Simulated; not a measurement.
# KMgH3: a two-dimensional strain map

Aim: for KMgH3, strain the cell in the xy plane and along z independently.

Computed with an electronic-structure code (DFT PBEsol, scalar-relativistic, plane waves, PAW, unless a step's input says otherwise).

### 1 The starting structure

The structure is cubic, space group Pm-3m (No. 221). Conventional cell: a = 4.025 Å, b = 4.025 Å, c = 4.025 Å, α = 90.00°, β = 90.00°, γ = 90.00°. K (site symmetry m-3m) has 12 H at 2.85 Å as nearest neighbours. Around Mg (site symmetry m-3m) lie 6 H at 2.01 Å. H (site symmetry 4/mmm) has 2 Mg at 2.01 Å and 4 K at 2.85 Å as nearest neighbours.

Structure file:

```xyz
5
Lattice="4.0250 0.0000 0.0000 0.0000 4.0250 0.0000 0.0000 0.0000 4.0250" Properties=species:S:1:pos:R:3 pbc="T T T"
K     0.0000    0.0000    0.0000
Mg    2.0125    2.0125    2.0125
H     0.0000    2.0125    2.0125
H     2.0125    0.0000    2.0125
H     2.0125    2.0125    0.0000
```

The structure comes from the Crystallography Open Database.

### 2 Probe: one point at the start

input.yaml reads:

```yaml
crystal:
  lattice:
    - [4.025, 0.0, 0.0]
    - [0.0, 4.025, 0.0]
    - [0.0, 0.0, 4.025]
  atoms:
    - { symbol: K, position: [0.0, 0.0, 0.0] }
    - { symbol: Mg, position: [0.5, 0.5, 0.5] }
    - { symbol: H, position: [0.0, 0.5, 0.5] }
    - { symbol: H, position: [0.5, 0.0, 0.5] }
    - { symbol: H, position: [0.5, 0.5, 0.0] }
basis:
  ecutwfc: 420
kpoints:
  mp_grid: { grid: [4, 4, 4] }
hamiltonian:
  xc: pbesol
scf:
  occupations: { method: gaussian, width: 0.1 }
output:
  forces: true
  stress: true
  eigenvalues: true
```

The run is started by

```
dft run input.yaml --threads 1 --pin off --max-ram 1228MiB --backend cpu --events-out ev --progress --plain --runs-dir out
```

What it wrote (excerpt; [...] marks lines left out):

```text
Warning: RAYON_NUM_THREADS=1 ignored (pool sized by the plan → 1); use --threads N
[...]
Pseudopotentials: kind: paw
Pseudopotential: K, paw, valence charge 9, recommended cutoff 420 eV (normal), K.paw
Pseudopotential: Mg, paw, valence charge 10, recommended cutoff 420 eV (normal), Mg.paw
Pseudopotential: H, paw, valence charge 1, recommended cutoff 420 eV (normal), H.paw
Functional definition: PBEsol
[...]
Crystal: 5 atoms, lattice volume = 65.208 Å³
Basis set: ecut = 420 eV, 1309 PW (Γ), exchange–correlation on 54×54×54 points (8 copies of the dense FFT grid, shifted against one another)
Bands: 16, of which v1, the nominal top of the filled ones, is band 11 counted from 1 (10 counted from 0)
Symmetry: 48 space group operations
[...]
E sigma→0 (E₀):  -3476.398580 eV
Fermi energy:    4.196010 eV
[...]
--- Forces (eV/Å), atoms counted from 1 ---
  atom   1  K     -0.00000000     0.00000000     0.00000000
  atom   2  Mg     0.00000000    -0.00000000     0.00000000
  atom   3  H      0.00000000    -0.00000000     0.00000000
  atom   4  H     -0.00000000    -0.00000000    -0.00000000
  atom   5  H      0.00000000    -0.00000000     0.00000000
[...]
--- Stress (GPa, compression-positive) ---
       -1.234566      -0.000000       0.000000
        0.000000      -1.234566       0.000000
        0.000000       0.000000      -1.234566
  P = ⅓ Tr σ = -1.2346 GPa (-12.346 kbar)
--- Band table (eV; the first three rows and the last of 10) ---
  k-point 0: bands = ["-70.8720", "-37.8131", "-37.8131", "-37.8131", "-25.7689", "-9.2982", "-9.2982", "-9.2982", "-2.4821", "2.5980", "2.5980", "8.6953", "8.6953", "8.6953", "11.0795"]
[...]
```

Wall time 1 s (1 thread of an Arm CPU, shared host); peak memory 0.27 GiB.

The cell is taken as given, not relaxed at this level.

### 3 The reference: the undisturbed cell on the scan's mesh

input.yaml: that of step 2 with these lines changed.

```diff
@@ -14,3 +14,3 @@
 kpoints:
-  mp_grid: { grid: [4, 4, 4] }
+  mp_grid: { grid: [8, 8, 8] }
 hamiltonian:
@@ -18,3 +18,3 @@
 scf:
-  occupations: { method: gaussian, width: 0.1 }
+  occupations: { method: gaussian, width: 0.05 }
 output:
```

The run is started by

```
dft run input.yaml --threads 1 --pin off --max-ram 1228MiB --backend cpu --events-out ev --progress --plain --runs-dir out
```

What it wrote:

```text
Warning: RAYON_NUM_THREADS=1 ignored (pool sized by the plan → 1); use --threads N
Engine: dft, aarch64-unknown-linux-gnu
[... 5 set-up lines as earlier in the session ...]
  exchange = pbesol_x
  correlation = pbesol_c
Crystal: 5 atoms, lattice volume = 65.208 Å³
Basis set: ecut = 420 eV, 1309 PW (Γ), exchange–correlation on 54×54×54 points (8 copies of the dense FFT grid, shifted against one another)
Bands: 16, of which v1, the nominal top of the filled ones, is band 11 counted from 1 (10 counted from 0)
[... 1 set-up line as earlier in the session ...]
Space group: Pm-3m (ITA 221), of the structure as read, at distance tolerance 4.0e-5 Å
k-points: 35 of 512
Non-local potential: K, projectors of the file, l = 0: 3, l = 1: 2, l = 2: 2
Non-local potential: Mg, projectors of the file, l = 0: 3, l = 1: 2, l = 2: 1
Non-local potential: H, projectors of the file, l = 0: 2, l = 1: 1
PAW form: soft (Blöchl's): semilocal exchange-correlation on the pseudo side does not see the compensation charge
PAW frozen core: K, regenerated for the run's functional, and the local potential with it (the file was generated under x = pbe(κ = 0.804, μ = 0.2195149727645171), c = pbe(β = 0.06672455060314922))
PAW frozen core: Mg, regenerated for the run's functional, and the local potential with it (the file was generated under x = pbe(κ = 0.804, μ = 0.2195149727645171), c = pbe(β = 0.06672455060314922))
PAW one-centre angular grid: K, 110 points (default); XC on 64 Gauss nodes
PAW one-centre angular grid: Mg, 110 points (default); XC on 64 Gauss nodes
PAW one-centre angular grid: H, 110 points (default); XC on 64 Gauss nodes
Initial density: superposition of atomic densities (neutral atoms: chi_scale 0, normalization atom), corrected by the library's trained network
Initial wavefunctions: pseudopotential atomic-orbital guess
Functional: x = pbesol(κ = 0.804, μ = 0.12345679012345678), c = pbesol(β = 0.046)
SCF iter   1: F=—  HF=-3476.408599 eV  |F-HF|=—  |Δ(HF+E_count)|=         —  Δρ=6.82e-3  dr2=2.39e-2  ethr=1.77e-3  ⟨swp⟩=5.6  Hψ=3054  notcnv=0
preconditioner: auto → Resta (q_TF=auto, 2.276 Å⁻¹)  ε∞=2.4  [insulator: Δε(μ)=2.161 eV  Ē_g=13.512 eV  σ=0.050 eV  W_gap=1.00  n_scr=18 (ndim 8)  ℏωp=15.9 eV  f_vac=0.000  D(μ)=0.00/eV (n_scr^D=0)  ε∞_Penn≈2.4]
SCF iter   2: F=—  HF=-3476.400710 eV  |F-HF|=—  |Δ(HF+E_count)|=   7.89e-3  Δρ=3.08e-3  dr2=5.30e-3  ethr=1.09e-4  ⟨swp⟩=1.8  Hψ=899  notcnv=0  defer=1
SCF iter   3: F=—  HF=-3476.398953 eV  |F-HF|=—  |Δ(HF+E_count)|=   1.76e-3  Δρ=2.99e-4  dr2=2.95e-5  ethr=2.41e-5  ⟨swp⟩=2.0  Hψ=662  notcnv=0
automatic band count: iteration 3 solves 15 bands in place of 16: the levels show a gap, and the empty bands left out lie too high to hold charge; the band table lists the bands solved (type scf.n_extra_bands for more)
SCF iter   4: F=—  HF=-3476.398989 eV  |F-HF|=—  |Δ(HF+E_count)|=   3.60e-5  Δρ=8.74e-5  dr2=4.07e-6  ethr=1.34e-7  ⟨swp⟩=2.0  Hψ=887  notcnv=0
SCF iter   5: F=—  HF=-3476.398992 eV  |F-HF|=—  |Δ(HF+E_count)|=   2.86e-6  Δρ=4.13e-5  dr2=1.03e-6  ethr=1.85e-8  ⟨swp⟩=2.3  Hψ=703  notcnv=0
SCF iter   6: F=—  HF=-3476.398992 eV  |F-HF|=—  |Δ(HF+E_count)|=   4.73e-7  Δρ=1.50e-5  dr2=1.34e-7  ethr=4.70e-9  ⟨swp⟩=2.7  Hψ=836  notcnv=0
SCF iter   7: F=-3476.398992 eV  HF=-3476.398992 eV  |F-HF|=1.15e-9  |Δ(HF+E_count)|=   2.68e-8  Δρ=1.65e-6  dr2=1.52e-9  ethr=4.55e-10  ⟨swp⟩=4.8  Hψ=2128  notcnv=0
SCF 1 converged in 7 iterations: F = -3476.398992 eV  dr2 = 1.52e-9
SCF converged after 7 iterations
Free energy (F): -3476.398992 eV
Harris-Foulkes:  -3476.398992 eV  (|F-HF|=1.15e-9)
Internal energy: -3476.398992 eV  (E = F + TS)
E sigma→0 (E₀):  -3476.398992 eV
Fermi energy:    4.193872 eV
--- Per-component energies (eV) ---
  E_band       = -471.527897
  E_kinetic    = 369.710444
  E_local      = -2262.048191  (includes V_loc(G=0)·N_el)
  E_nonlocal   = 113.325677
  E_hartree    = 800.448926
  E_xc         = -188.910988
  E_vxc        = -235.774860  (∫ρ·V_xc dr)
  E_paw        = -1044.212001  (= ΣΔE_a)
  E_vpaw       = -57.635936  (= ΣTr[D̂ρ^β])
  E_aug_tail   = -0.003226  (compensation charges beyond the density's cutoff)
  E_ewald      = -1264.876380
  E_core_change = 0.166747  (= ΣΔE_core)
  E_smearing   = -0.000000  (= −TS)
  E_closure    = 0.000000  (closes the sum)
  Σ components = -3476.398992   (vs F -3476.398992, Δ=0.00e0)
--- Forces (eV/Å), atoms counted from 1 ---
  atom   1  K     -0.00000000     0.00000000     0.00000000
  atom   2  Mg     0.00000000    -0.00000000     0.00000000
  atom   3  H      0.00000000    -0.00000000    -0.00000000
  atom   4  H      0.00000000     0.00000000    -0.00000000
  atom   5  H     -0.00000000     0.00000000    -0.00000000
  max |Σ_I F_I| component: 5.74e-29 eV/Å
--- Stress (GPa, compression-positive) ---
       -1.238730       0.000000       0.000000
        0.000000      -1.238730       0.000000
        0.000000       0.000000      -1.238730
  P = ⅓ Tr σ = -1.2387 GPa (-12.387 kbar)
--- Band table (eV; the first three rows and the last of 35) ---
  k-point 0: bands = ["-70.8725", "-37.8137", "-37.8137", "-37.8137", "-25.7685", "-9.2978", "-9.2978", "-9.2978", "-2.4823", "2.5976", "2.5976", "8.6952", "8.6952", "8.6952", "11.0795"]
  k-point 1: bands = ["-70.8725", "-37.8139", "-37.8137", "-37.8137", "-25.7667", "-9.3369", "-9.2947", "-9.2947", "-2.3314", "2.3449", "2.6585", "8.6394", "8.6394", "8.7768", "10.6441"]
  k-point 2: bands = ["-70.8725", "-37.8145", "-37.8136", "-37.8136", "-25.7622", "-9.4286", "-9.2872", "-9.2872", "-1.9040", "1.6752", "2.8153", "8.4969", "8.4969", "9.1674", "9.7868"]
  k-point 34: bands = ["-70.8724", "-37.8151", "-37.8151", "-37.8151", "-25.7330", "-9.4385", "-9.4385", "-9.4385", "0.9480", "0.9480", "0.9480", "5.3155", "8.5474", "8.5474", "8.5474"]
```

It took 2.4 s on 1 thread of an Arm CPU, shared host; peak memory 0.31 GiB.

The reference gives a free energy of -3476.3990 eV, pressure -1.24 GPa, largest force 0.000 eV/Å and gap on the mesh 2.24 eV.

### 4 Setting up a two-dimensional strain map

The cell is strained by p along both x and y and by q along z, with fractional coordinates fixed.

### 5 Point p = -0.050, q = -0.050

input.yaml: that of step 3 with these lines changed.

```diff
@@ -2,5 +2,5 @@
   lattice:
-    - [4.025, 0.0, 0.0]
-    - [0.0, 4.025, 0.0]
-    - [0.0, 0.0, 4.025]
+    - [3.82375, 0.0, 0.0]
+    - [0.0, 3.82375, 0.0]
+    - [0.0, 0.0, 3.82375]
   atoms:
```

The run is started by

```
dft run input.yaml --threads 1 --pin off --max-ram 1228MiB --backend cpu --events-out ev --progress --plain --runs-dir out
```

What it wrote (excerpt; [...] marks lines left out):

```text
Warning: RAYON_NUM_THREADS=1 ignored (pool sized by the plan → 1); use --threads N
[...]
[... 5 set-up lines as earlier in the session ...]
[...]
Crystal: 5 atoms, lattice volume = 55.907 Å³
[...]
  atom   5  H      0.00000000     0.00000000     0.00000000
[...]
--- Stress (GPa, compression-positive) ---
        5.330668       0.000000       0.000000
       -0.000000       5.330668      -0.000000
        0.000000       0.000000       5.330668
  P = ⅓ Tr σ = 5.3307 GPa (53.307 kbar)
--- Band table (eV; the first three rows and the last of 35) ---
  k-point 0: bands = ["-69.3088", "-36.2532", "-36.2532", "-36.2532", "-24.4466", "-7.9619", "-7.9619", "-7.9619", "-1.8463", "3.6320", "3.6320", "10.4555", "10.4555", "10.4555", "12.6200"]
[...]
```

Wall time 2 s (1 thread of an Arm CPU, shared host); peak memory 0.3 GiB.

### 6 p = -0.050, q = 0.000

input.yaml: that of step 5 with these lines changed.

```diff
@@ -4,3 +4,3 @@
     - [0.0, 3.82375, 0.0]
-    - [0.0, 0.0, 3.82375]
+    - [0.0, 0.0, 4.025]
   atoms:
```

The run is started by

```
dft run input.yaml --threads 1 --pin off --max-ram 1228MiB --backend cpu --events-out ev --progress --plain --runs-dir out
```

What it wrote (excerpt; [...] marks lines left out):

```text
Warning: RAYON_NUM_THREADS=1 ignored (pool sized by the plan → 1); use --threads N
[...]
[... 5 set-up lines as earlier in the session ...]
[...]
Crystal: 5 atoms, lattice volume = 58.850 Å³
[...]
  atom   5  H      0.00000000     0.00000000     0.00000000
[...]
--- Stress (GPa, compression-positive) ---
        3.977743       0.000000       0.000000
        0.000000       3.977743       0.000000
        0.000000       0.000000       0.622363
  P = ⅓ Tr σ = 2.8593 GPa (28.593 kbar)
--- Band table (eV; the first three rows and the last of 75) ---
  k-point 0: bands = ["-69.8428", "-36.7947", "-36.7817", "-36.7817", "-24.9034", "-8.4597", "-8.4048", "-8.4048", "-2.0818", "3.1458", "3.3909", "9.3168", "10.1137", "10.1137", "11.7627"]
[...]
```

Run time: 3.8 s. Hardware: 1 thread of an Arm CPU, shared host; peak memory 0.33 GiB.

### 7 p = -0.050, q = 0.050

input.yaml: that of step 6 with these lines changed.

```diff
@@ -4,3 +4,3 @@
     - [0.0, 3.82375, 0.0]
-    - [0.0, 0.0, 4.025]
+    - [0.0, 0.0, 4.22625]
   atoms:
```

The run is started by

```
dft run input.yaml --threads 1 --pin off --max-ram 1228MiB --backend cpu --events-out ev --progress --plain --runs-dir out
```

What it wrote (excerpt; [...] marks lines left out):

```text
Warning: RAYON_NUM_THREADS=1 ignored (pool sized by the plan → 1); use --threads N
[...]
[... 5 set-up lines as earlier in the session ...]
[...]
Crystal: 5 atoms, lattice volume = 61.792 Å³
[...]
  atom   5  H      0.00000000    -0.00000000     0.00000000
[...]
--- Stress (GPa, compression-positive) ---
        2.932380       0.000000       0.000000
        0.000000       2.932380       0.000000
        0.000000       0.000000      -2.591902
  P = ⅓ Tr σ = 1.0910 GPa (10.910 kbar)
--- Band table (eV; the first three rows and the last of 75) ---
  k-point 0: bands = ["-70.3301", "-37.2907", "-37.2634", "-37.2634", "-25.3283", "-8.9095", "-8.8168", "-8.8168", "-2.2962", "2.6971", "3.1627", "8.3360", "9.8078", "9.8078", "11.0230"]
[...]
```

Wall time 4.1 s (1 thread of an Arm CPU, shared host); peak memory 0.34 GiB.

### 8 p = 0.000, q = -0.050

input.yaml: that of step 7 with these lines changed.

```diff
@@ -2,5 +2,5 @@
   lattice:
-    - [3.82375, 0.0, 0.0]
-    - [0.0, 3.82375, 0.0]
-    - [0.0, 0.0, 4.22625]
+    - [4.025, 0.0, 0.0]
+    - [0.0, 4.025, 0.0]
+    - [0.0, 0.0, 3.82375]
   atoms:
```

The run is started by

```
dft run input.yaml --threads 1 --pin off --max-ram 1228MiB --backend cpu --events-out ev --progress --plain --runs-dir out
```

What it wrote (excerpt; [...] marks lines left out):

```text
[...]
SCF converged after 6 iterations
Free energy (F): -3476.387142 eV
[...]
E sigma→0 (E₀):  -3476.387142 eV
Fermi energy:    4.659112 eV
[...]
--- Forces (eV/Å), atoms counted from 1 ---
  atom   1  K      0.00000000     0.00000000     0.00000000
  atom   2  Mg     0.00000000    -0.00000000     0.00000000
  atom   3  H      0.00000000     0.00000000     0.00000000
[...]
  atom   5  H      0.00000000     0.00000000     0.00000000
[...]
--- Stress (GPa, compression-positive) ---
       -0.314066       0.000000       0.000000
        0.000000      -0.314066       0.000000
        0.000000       0.000000       2.650923
  P = ⅓ Tr σ = 0.6743 GPa (6.743 kbar)
--- Band table (eV; the first three rows and the last of 75) ---
  k-point 0: bands = ["-70.3640", "-37.3104", "-37.3104", "-37.2980", "-25.3442", "-8.8850", "-8.8850", "-8.8357", "-2.2933", "2.8195", "3.0252", "8.9921", "8.9921", "9.8015", "11.2570"]
[...]
```

Wall time 4.4 s (1 thread of an Arm CPU, shared host); peak memory 0.34 GiB.

(Part 1 of 3 ends here.)
